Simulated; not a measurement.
# BN, B72CN70O defect cell: relaxing cell and atoms, single point and relaxing the atoms

Aim: for BN, B72CN70O defect cell, 6 runs in a chain (relaxing cell and atoms, single point and relaxing the atoms).

The COD entry's cell or inner coordinates are ideal or old and differ from later refinements, so a difference from it is no clean test against experiment.

Method: DFT LDA, scalar-relativistic, plane waves, PAW.

### Step 1. The system as given

The structure is hexagonal, space group P6_3/mmc (No. 194). Conventional cell: a = 2.498 Å, b = 2.498 Å, c = 6.636 Å, α = 90.00°, β = 90.00°, γ = 120.00°. B (site symmetry -6m2) has 3 N at 1.44 Å as nearest neighbours. N (site symmetry -6m2) has 3 B at 1.44 Å as nearest neighbours.

As a file:

```
CELL_PARAMETERS angstrom
2.49824 0.00000 0.00000
-1.24912 2.16354 0.00000
0.00000 0.00000 6.63570
ATOMIC_POSITIONS crystal
B 0.33333 0.66667 0.25000
B 0.66667 0.33333 0.75000
N 0.33333 0.66667 0.75000
N 0.66667 0.33333 0.25000
```

The structure rests on an entry of the Crystallography Open Database; cell or positions may have been set otherwise for this series.

### Step 2. Relaxing cell and atoms: BN, no spin, 2 GPa

Input file input.yaml:

```yaml
crystal:
  lattice:
    - [2.49824, 0.0, 0.0]
    - [-1.24912, 2.1635393048, 0.0]
    - [0.0, 0.0, 6.6357]
  atoms:
    - { symbol: B, position: [0.3333333333, 0.6666666667, 0.25] }
    - { symbol: B, position: [0.6666666667, 0.3333333333, 0.75] }
    - { symbol: "N", position: [0.3333333333, 0.6666666667, 0.75] }
    - { symbol: "N", position: [0.6666666667, 0.3333333333, 0.25] }
scf:
  occupations: { method: fixed }
output:
  forces: true
  stress: true
  eigenvalues: true
kpoints:
  mp_grid: { grid: [12, 12, 4] }
hamiltonian:
  xc: lda
relax:
  f_tol: 0.003
  cell: { stress_tol: 0.02, p_target: 2 }
```

The run is started by

```console
> dft run input.yaml --threads 8 --pin off --max-ram 20480MiB --backend cpu --events-out ev --progress --plain --runs-dir out
```

The program printed:

```text
Warning: RAYON_NUM_THREADS=8 ignored (pool sized by the plan → 8); use --threads N
Engine: dft, aarch64-unknown-linux-gnu
Pseudopotentials: kind: paw
Pseudopotential: B, paw, valence charge 3, recommended cutoff 420 eV (normal), B.paw
Pseudopotential: N, paw, valence charge 5, recommended cutoff 420 eV (normal), N.paw
Functional definition: SPW92
  exchange = slater_x
  correlation = pw_c
Crystal: 4 atoms, lattice volume = 35.866 Å³
Basis set: ecut = 420 eV, 689 PW (Γ)
Bands: 12, of which v1, the nominal top of the filled ones, is band 8 counted from 1 (7 counted from 0)
Symmetry: 24 space group operations
Space group: P63/mmc (ITA 194), of the structure as read, at distance tolerance 3.3e-5 Å
k-points: 57 of 576
Non-local potential: B, projectors of the file, l = 0: 2, l = 1: 2, l = 2: 1
Non-local potential: N, projectors of the file, l = 0: 2, l = 1: 2, l = 2: 1
PAW form: soft (Blöchl's): semilocal exchange-correlation on the pseudo side does not see the compensation charge
PAW frozen core: B, regenerated for the run's functional, and the local potential with it (the file was generated under x = pbe(κ = 0.804, μ = 0.2195149727645171), c = pbe(β = 0.06672455060314922))
PAW frozen core: N, regenerated for the run's functional, and the local potential with it (the file was generated under x = pbe(κ = 0.804, μ = 0.2195149727645171), c = pbe(β = 0.06672455060314922))
PAW one-centre angular grid: B, 110 points (default); XC on 64 Gauss nodes
PAW one-centre angular grid: N, 110 points (default); XC on 64 Gauss nodes
Initial density: superposition of atomic densities (neutral atoms: chi_scale 0, normalization atom), corrected by the library's trained network
Initial wavefunctions: pseudopotential atomic-orbital guess
Functional: x = slater, c = lda
SCF iter   1: F=—  HF=-1052.695481 eV  |F-HF|=—  |Δ(HF+E_count)|=         —  Δρ=8.65e-3  dr2=2.43e-2  ethr=1.77e-3  ⟨swp⟩=4.9  Hψ=3498  notcnv=0  defer=97
preconditioner: auto → none  [insulator: Δε(μ)=3.989 eV  Ē_g=15.611 eV  n_scr=4 (ndim 8)  ℏωp=24.8 eV  f_vac=0.022  ε∞_Penn≈3.5]
SCF iter   2: F=—  HF=-1052.689458 eV  |F-HF|=—  |Δ(HF+E_count)|=   6.02e-3  Δρ=4.14e-3  dr2=2.78e-3  ethr=1.52e-4  ⟨swp⟩=2.8  Hψ=1640  notcnv=0  defer=114
SCF iter   3: F=—  HF=-1052.688626 eV  |F-HF|=—  |Δ(HF+E_count)|=   8.32e-4  Δρ=1.57e-3  dr2=3.65e-4  ethr=1.74e-5  ⟨swp⟩=2.1  Hψ=1159  notcnv=0  defer=114
SCF iter   4: F=—  HF=-1052.688537 eV  |F-HF|=—  |Δ(HF+E_count)|=   8.90e-5  Δρ=2.32e-4  dr2=9.55e-6  ethr=2.28e-6  ⟨swp⟩=1.0  Hψ=684  notcnv=0  defer=64
SCF iter   5: F=—  HF=-1052.688534 eV  |F-HF|=—  |Δ(HF+E_count)|=   2.90e-6  Δρ=2.29e-5  dr2=6.27e-8  ethr=5.97e-8  ⟨swp⟩=2.6  Hψ=1160  notcnv=0  defer=6
SCF iter   6: F=-1052.688534 eV  HF=-1052.688534 eV  |F-HF|=5.06e-9  |Δ(HF+E_count)|=   2.12e-8  Δρ=8.14e-6  dr2=8.44e-9  ethr=3.92e-10  ⟨swp⟩=4.6  Hψ=3749  notcnv=0
SCF 1 converged in 6 iterations: F = -1052.688534 eV  dr2 = 8.44e-9
relax step   1: F+E_penalty+E_count = -1052.68853381 eV  Δ(F+E_penalty+E_count) = +0.000e0 eV  max|allowed force component| = 1.039e-15 eV/Å  Δτ_max = 0.0000 Å  P = -2.940 GPa  Ω = 35.866 Å³  (6 SCF iters, dr2 threshold 1.00e-7 eV, accepted)
Crystal: 4 atoms, lattice volume = 33.877 Å³
Basis set: ecut = 420 eV, 639 PW (Γ)
Initial density: handed on by an earlier stage of this run
Initial wavefunctions: those handed on with the density
iter 1 solved again at ethr=1.96e-4 eV; its pass at ethr=3.10e-3 eV (dr2=3.13e-2 eV) is discarded
SCF iter   1: F=—  HF=-1052.709599 eV  |F-HF|=—  |Δ(HF+E_count)|=         —  Δρ=8.56e-3  dr2=3.29e-2  ethr=1.96e-4  ⟨swp⟩=1.0  Hψ=4655  notcnv=0  defer=54
preconditioner: auto → none  [insulator: Δε(μ)=4.087 eV  Ē_g=15.945 eV  n_scr=4 (ndim 8)  ℏωp=25.5 eV  f_vac=0.000  ε∞_Penn≈3.6]
SCF iter   2: F=—  HF=-1052.698867 eV  |F-HF|=—  |Δ(HF+E_count)|=   1.07e-2  Δρ=4.05e-3  dr2=3.69e-3  ethr=1.96e-4  ⟨swp⟩=2.0  Hψ=1159  notcnv=0  defer=114
SCF iter   3: F=—  HF=-1052.697947 eV  |F-HF|=—  |Δ(HF+E_count)|=   9.20e-4  Δρ=1.22e-3  dr2=4.81e-4  ethr=2.31e-5  ⟨swp⟩=2.0  Hψ=1218  notcnv=0  defer=114
SCF iter   4: F=—  HF=-1052.697881 eV  |F-HF|=—  |Δ(HF+E_count)|=   6.59e-5  Δρ=3.44e-4  dr2=1.52e-5  ethr=3.01e-6  ⟨swp⟩=2.7  Hψ=1207  notcnv=0  defer=114
SCF iter   5: F=—  HF=-1052.697887 eV  |F-HF|=—  |Δ(HF+E_count)|=   5.55e-6  Δρ=1.65e-5  dr2=6.04e-8  ethr=2.50e-9  ⟨swp⟩=5.8  Hψ=4523  notcnv=0
SCF iter   6: F=-1052.697887 eV  HF=-1052.697887 eV  |F-HF|=2.77e-11  |Δ(HF+E_count)|=   1.42e-8  Δρ=1.87e-6  dr2=3.23e-10  ethr=3.78e-10  ⟨swp⟩=2.1  Hψ=2434  notcnv=0
SCF 2 converged in 6 iterations: F = -1052.697887 eV  dr2 = 3.23e-10
relax step   2: F+E_penalty+E_count = -1052.69788658 eV  Δ(F+E_penalty+E_count) = -9.353e-3 eV  max|allowed force component| = 1.629e-15 eV/Å  Δτ_max = 0.0000 Å  P = +0.560 GPa  Ω = 33.877 Å³  energy of the carried Pulay correction = +1.057e-2 eV  (6 SCF iters, dr2 threshold 4.00e-7 eV, accepted)
Crystal: 4 atoms, lattice volume = 33.338 Å³
Basis set: ecut = 420 eV, 627 PW (Γ)
iter 1 solved again at ethr=1.74e-5 eV; its pass at ethr=3.10e-3 eV (dr2=2.79e-3 eV) is discarded
SCF iter   1: F=—  HF=-1052.696324 eV  |F-HF|=—  |Δ(HF+E_count)|=         —  Δρ=2.66e-3  dr2=3.06e-3  ethr=1.74e-5  ⟨swp⟩=1.3  Hψ=4135  notcnv=0  defer=104
preconditioner: auto → none  [insulator: Δε(μ)=4.009 eV  Ē_g=15.958 eV  n_scr=4 (ndim 8)  ℏωp=25.7 eV  f_vac=0.000  ε∞_Penn≈3.6]
SCF iter   2: F=—  HF=-1052.695323 eV  |F-HF|=—  |Δ(HF+E_count)|=   1.00e-3  Δρ=1.25e-3  dr2=3.48e-4  ethr=1.74e-5  ⟨swp⟩=2.0  Hψ=1184  notcnv=0  defer=114
SCF iter   3: F=—  HF=-1052.695228 eV  |F-HF|=—  |Δ(HF+E_count)|=   9.53e-5  Δρ=3.55e-4  dr2=4.27e-5  ethr=2.18e-6  ⟨swp⟩=2.0  Hψ=1214  notcnv=0  defer=106
SCF iter   4: F=—  HF=-1052.695221 eV  |F-HF|=—  |Δ(HF+E_count)|=   7.08e-6  Δρ=9.64e-5  dr2=1.22e-6  ethr=2.67e-7  ⟨swp⟩=2.6  Hψ=1116  notcnv=0  defer=110
SCF iter   5: F=-1052.695221 eV  HF=-1052.695221 eV  |F-HF|=1.04e-8  |Δ(HF+E_count)|=   2.76e-7  Δρ=7.66e-6  dr2=1.43e-8  ethr=2.50e-9  ⟨swp⟩=6.8  Hψ=4265  notcnv=0
SCF 3 converged in 5 iterations: F = -1052.695221 eV  dr2 = 1.43e-8
relax step   3: F+E_penalty+E_count = -1052.69522118 eV  Δ(F+E_penalty+E_count) = +2.665e-3 eV  max|allowed force component| = 8.882e-16 eV/Å  Δτ_max = 0.0000 Å  P = +1.994 GPa  Ω = 33.338 Å³  energy of the carried Pulay correction = +1.349e-2 eV  (5 SCF iters, dr2 threshold 4.00e-7 eV, accepted)
[... 8 lines left out ...]
relax step   4: F+E_penalty+E_count = -1052.69591177 eV  Δ(F+E_penalty+E_count) = -6.906e-4 eV  max|allowed force component| = 1.266e-15 eV/Å  Δτ_max = 0.0000 Å  P = +1.987 GPa  Ω = 33.433 Å³  energy of the carried Pulay correction = +1.295e-2 eV  (4 SCF iters, dr2 threshold 5.43e-8 eV, accepted)
[... 10 lines left out ...]
relax step   5: F+E_penalty+E_count = -1052.68781823 eV  Δ(F+E_penalty+E_count) = +8.094e-3 eV  max|allowed force component| = 1.266e-15 eV/Å  Δτ_max = 0.0000 Å  P = +1.591 GPa  Ω = 33.433 Å³  stress off target by 6.35e-1 GPa  SCF on the basis re-selected at this cell (its energy is not comparable with the rows above)  (6 SCF iters)
[... 11 lines left out ...]
relax step   6: F+E_penalty+E_count = -1052.68553761 eV  Δ(F+E_penalty+E_count) = +2.281e-3 eV  max|allowed force component| = 1.332e-15 eV/Å  Δτ_max = 0.0000 Å  P = +2.016 GPa  Ω = 33.010 Å³  energy of the carried Pulay correction = +2.284e-3 eV  (5 SCF iters, dr2 threshold 4.00e-7 eV, accepted)
[... 8 lines left out ...]
relax step   7: F+E_penalty+E_count = -1052.68585579 eV  Δ(F+E_penalty+E_count) = -3.182e-4 eV  max|allowed force component| = 6.471e-16 eV/Å  Δτ_max = 0.0000 Å  P = +1.995 GPa  Ω = 33.052 Å³  energy of the carried Pulay correction = +2.056e-3 eV  (4 SCF iters, dr2 threshold 2.27e-8 eV, accepted)
[... 8 lines left out ...]
relax step   8: F+E_penalty+E_count = -1052.68412373 eV  Δ(F+E_penalty+E_count) = +1.732e-3 eV  max|allowed force component| = 4.273e-16 eV/Å  Δτ_max = 0.0000 Å  P = +1.954 GPa  Ω = 33.052 Å³  stress off target by 7.84e-2 GPa  SCF on the basis re-selected at this cell (its energy is not comparable with the rows above)  (5 SCF iters)
[... 9 lines left out ...]
relax step   9: F+E_penalty+E_count = -1052.68383568 eV  Δ(F+E_penalty+E_count) = +2.880e-4 eV  max|allowed force component| = 9.171e-16 eV/Å  Δτ_max = 0.0000 Å  P = +1.998 GPa  Ω = 33.008 Å³  energy of the carried Pulay correction = +2.463e-4 eV  (4 SCF iters, dr2 threshold 1.54e-8 eV, accepted)
iter 1 solved again at ethr=1.13e-7 eV; its pass at ethr=3.10e-3 eV (dr2=1.81e-5 eV) is discarded
SCF iter   1: F=—  HF=-1052.683619 eV  |F-HF|=—  |Δ(HF+E_count)|=         —  Δρ=1.43e-5  dr2=1.56e-8  ethr=1.13e-7  ⟨swp⟩=3.1  Hψ=5097  notcnv=0  defer=110
preconditioner: auto → none  [insulator: Δε(μ)=3.968 eV  Ē_g=15.965 eV  n_scr=4 (ndim 8)  ℏωp=25.9 eV  f_vac=0.001  ε∞_Penn≈3.6]
SCF iter   2: F=—  HF=-1052.683618 eV  |F-HF|=—  |Δ(HF+E_count)|=   6.04e-7  Δρ=6.57e-6  dr2=3.56e-9  ethr=9.74e-11  ⟨swp⟩=2.3  Hψ=1129  notcnv=0  defer=56
SCF iter   3: F=—  HF=-1052.683618 eV  |F-HF|=—  |Δ(HF+E_count)|=   2.06e-9  Δρ=2.52e-6  dr2=1.23e-9  ethr=2.23e-11  ⟨swp⟩=2.1  Hψ=1072  notcnv=0  defer=56
SCF iter   4: F=—  HF=-1052.683618 eV  |F-HF|=—  |Δ(HF+E_count)|=  2.92e-10  Δρ=3.15e-7  dr2=7.35e-12  ethr=7.67e-12  ⟨swp⟩=2.2  Hψ=1096  notcnv=0  defer=56
SCF iter   5: F=-1052.683618 eV  HF=-1052.683618 eV  |F-HF|=4.55e-13  |Δ(HF+E_count)|=  7.73e-12  Δρ=6.84e-8  dr2=5.65e-13  ethr=1.00e-12  ⟨swp⟩=7.6  Hψ=3694  notcnv=0
SCF 10 converged in 5 iterations: F = -1052.683618 eV  dr2 = 5.65e-13
relax step  10: F+E_penalty+E_count = -1052.68361826 eV  Δ(F+E_penalty+E_count) = +2.174e-4 eV  max|allowed force component| = 8.888e-16 eV/Å  Δτ_max = 0.0000 Å  P = +1.994 GPa  Ω = 33.008 Å³  stress off target by 1.26e-2 GPa  SCF on the basis re-selected at this cell (its energy is not comparable with the rows above)  (5 SCF iters)
basis re-selected at this cell: Δ(F+E_penalty+E_count) = +2.174e-4 eV, ΔP = -0.004 GPa vs the last step (what re-selecting the basis moved, of the pressure what is left beyond the Pulay correction that the steps carried, after the strain that the cell walked since its last selection, with what the two solves' SCF thresholds leave and, on support functions, any second-order correction that the steps lacked; it is no measure of the basis error at this ecutwfc). This SCF's stress stands 1.26e-2 GPa from its target on what of the cell is left free (relax.cell.stress_tol is 2.00e-2 GPa) and its largest allowed force component is 8.89e-16 eV/Å (relax.f_tol is 3.00e-3 eV/Å): within both
SCF converged after 5 iterations
Free energy (F): -1052.683618 eV
Harris-Foulkes:  -1052.683618 eV  (|F-HF|=4.55e-13)
Internal energy: -1052.683618 eV  (E = F + TS)
E sigma→0 (E₀):  -1052.683618 eV
Fermi energy:    5.474897 eV
--- Per-component energies (eV) ---
  E_band       = -27.309941
  E_kinetic    = 368.412859
  E_local      = -628.519535  (includes V_loc(G=0)·N_el)
  E_nonlocal   = 120.261589
  E_hartree    = 194.829030
  E_xc         = -182.857995
  E_vxc        = -228.056798  (∫ρ·V_xc dr)
  E_paw        = -383.794386  (= ΣΔE_a)
  E_vpaw       = -49.066282  (= ΣTr[D̂ρ^β])
  E_aug_tail   = 0.000181  (compensation charges beyond the density's cutoff)
  E_ewald      = -541.267117
  E_core_change = 0.251757  (= ΣΔE_core)
  E_smearing   = -0.000000  (= −TS)
  E_closure    = -0.000000  (closes the sum)
  Σ components = -1052.683618   (vs F -1052.683618, Δ=0.00e0)
--- Forces (eV/Å), atoms counted from 1 ---
  atom   1  B     -0.00000000     0.00000000    -0.00000000
  atom   2  B      0.00000000    -0.00000000     0.00000000
  atom   3  N      0.00000000     0.00000000     0.00000000
  atom   4  N     -0.00000000    -0.00000000    -0.00000000
  max |Σ_I F_I| component: 2.96e-16 eV/Å
--- Stress (GPa, compression-positive) ---
        1.997619      -0.000000      -0.000000
       -0.000000       1.997619      -0.000000
       -0.000000      -0.000000       1.987448
  P = ⅓ Tr σ = 1.9942 GPa (19.942 kbar)
--- Band table (eV; the first three rows and the last of 57) ---
  k-point 0: bands = ["-12.4215", "-11.8917", "-1.3933", "1.6674", "4.0921", "4.0921", "4.1673", "4.1673", "10.9470", "16.4362", "17.0094", "17.0094"]
  k-point 1: bands = ["-12.3507", "-11.9772", "-1.0276", "1.0901", "4.1025", "4.1025", "4.1551", "4.1551", "11.8325", "15.6617", "17.0403", "17.0403"]
  k-point 2: bands = ["-12.1712", "-12.1712", "-0.0638", "-0.0638", "4.1285", "4.1285", "4.1285", "4.1285", "13.7945", "13.7945", "17.1165", "17.1165"]
  k-point 56: bands = ["-8.3585", "-8.3585", "-2.6674", "-2.6674", "-1.6772", "-1.6772", "5.4009", "5.4009", "9.9363", "9.9363", "17.0917", "17.0917"]
--- Relaxed structure (7 steps of the walk, 7 accepted, 3 SCFs on fresh bases) ---
  F+E_penalty+E_count = -1052.68361826 eV   max|allowed force component| = 8.888e-16 eV/Å   (the final SCF, on the basis selected at the relaxed cell)
  cell:  # Å, volume = 33.0085 Å³
    - [2.4851727197207403, 8.772811309274811e-33, -9.726460351556308e-35]
    - [-1.2425863598603701, 2.1522227080702256, -3.0107306015923888e-18]
    - [-2.5834936977265155e-34, -9.234084635713271e-18, 6.171369214174709]
  atoms:
    - { symbol: B, position: [0.3333333333333334, 0.6666666666666669, 0.25000000000000006] }
    - { symbol: B, position: [0.6666666666666669, 0.3333333333333334, 0.7500000000000001] }
    - { symbol: N, position: [0.3333333333333334, 0.6666666666666669, 0.7500000000000001] }
    - { symbol: N, position: [0.6666666666666669, 0.3333333333333334, 0.25000000000000006] }
```

Run time: 2.9 s. Hardware: 8 threads of Arm Neoverse V1, shared host; peak memory 0.33 GiB.

Relaxation path:

| step | energy from step 1 (eV/cell) | largest force component (eV/Å) | pressure (GPa) | volume (Å³) |
| --- | --- | --- | --- | --- |
| 1 | 0.0000 | 0.0000 | -2.94 | 35.87 |
| 2 | -0.0094 | 0.0000 | 0.56 | 33.88 |
| 3 | -0.0067 | 0.0000 | 1.99 | 33.34 |
| 4 | -0.0074 | 0.0000 | 1.99 | 33.43 |
| 5 | 0.0007 | 0.0000 | 1.59 | 33.43 |
| 6 | 0.0030 | 0.0000 | 2.02 | 33.01 |
| 7 | 0.0027 | 0.0000 | 1.99 | 33.05 |
| 8 | 0.0044 | 0.0000 | 1.95 | 33.05 |
| 9 | 0.0047 | 0.0000 | 2.00 | 33.01 |
| 10 | 0.0049 | 0.0000 | 1.99 | 33.01 |

Step 1 is the start. Steps 5, 8, 10 each repeat the geometry before them on a plane-wave basis chosen anew, so the energy can jump there without any move.

«Before» is this run's own start.

|  | before | after | change |
| --- | --- | --- | --- |
| a (Å) | 2.498 | 2.485 | -0.5 % |
| b (Å) | 2.498 | 2.485 | -0.5 % |
| c (Å) | 6.636 | 6.171 | -7.0 % |
| volume (Å³/atom) | 8.97 | 8.25 | -8.0 % |
| shortest distance (Å) | 1.442 | 1.435 | -0.5 % |
| space group (0.01 Å) | P6_3/mmc | P6_3/mmc | same |

The run keeps the 24 symmetry operations of the start, so it could not have lowered the symmetry.

(Part 1 of 4 ends here.)
